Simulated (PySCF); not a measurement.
# SVWN5/def2-SVP run of C2H3Br (vinyl bromide)

Wanted: the polarisability of C2H3Br (vinyl bromide). 

The calculation is run with PySCF 2.14.0.

4 further runs of the same task are left out: 3 that didn't finish, 1 set aside as unsound or not needed.

**What was measured.**

NIST CCCBDB quotes, for the gas: dipole moment 1.42 D; mean polarisability 51.22 bohr³.

The results are compared with them further down.

### 1 Starting point

C2H3Br: 6 atoms, total charge 0, spin state singlet. SMILES: `C=CBr`. Geometry: relaxed at PBE0-D4/def2-TZVP.

Bond lengths: C1–C2 1.319 Å, C2–Br3 1.881 Å, C1–H4 1.083 Å, C1–H5 1.084 Å, C2–H6 1.082 Å. Angles: C1–C2–Br3 123.4°, C1–C2–H6 124.1°, Br3–C2–H6 112.6°, C2–C1–H4 122.5°, C2–C1–H5 119.4°, H4–C1–H5 118.1°.

### 2 The response to a field at SVWN5/def2-SVP

The input, geometry.xyz:

```xyz
6

C     -0.550460     0.207600    -0.473000
C      0.418150     0.025740     0.403150
Br     1.201850    -1.649360     0.746820
H     -0.963860    -0.603240    -1.059290
H     -0.955390     1.202650    -0.619610
H      0.849720     0.816610     1.001930
```

The input, run.py:

```python
import numpy
from pyscf import gto, dft
from pyscf.prop.polarizability import rks

molecule = gto.Mole()
molecule.atom = 'geometry.xyz'
molecule.verbose = 4
molecule.basis = 'def2-svp'
molecule.max_memory = 1860
molecule.build()

myscf = dft.RKS(molecule, xc='svwn')
myscf.conv_tol = 1e-10
myscf.grids.level = 3
myscf.kernel()
if not myscf.converged:
    myscf = myscf.newton().run(myscf.mo_coeff, myscf.mo_occ)

e_final = myscf.e_tot
print('E(%s) = %.9f' % ('SVWN5', e_final))
pol = rks.Polarizability(myscf)
alpha = pol.polarizability()
print('isotropic polarizability %.4f bohr^3' % (numpy.trace(alpha) / 3))
alpha_w = pol.polarizability_with_freq(freq=0.0774)
```

Launch:

```sh
$ OMP_NUM_THREADS=1 python run.py
```

Standard output:

```text
PySCF version 2.14.0

[... 76 lines left out ...]
converged SCF energy = -2647.48597368574
[... 3 lines left out ...]
isotropic polarizability 36.5238 bohr^3
```

It took 4.3 min on 1 thread of Arm Neoverse V1, shared host; peak memory 0.24 GiB.

### 3 What came out

Level: SVWN5/def2-SVP.

| quantity | value |
| --- | --- |
| total energy | -2647.48597 Eh |
| dipole moment | 1.22 D |
| HOMO energy | -6.27 eV |
| LUMO energy | -1.31 eV |
| HOMO–LUMO gap | 4.96 eV |
| mean static polarisability | 36.5 bohr³ |
| mean polarisability at ω = 0.0774 Eh | 37.7 bohr³ |

Mulliken charges run from -0.14 on C2 to +0.09 on H6. The measured dipole moment is 1.42 D (NIST CCCBDB); the computed value is 0.20 D (14 %) too low. The measured mean polarisability is 51.2 bohr³ (NIST CCCBDB); the computed value is 14.7 bohr³ (29 %) too low.
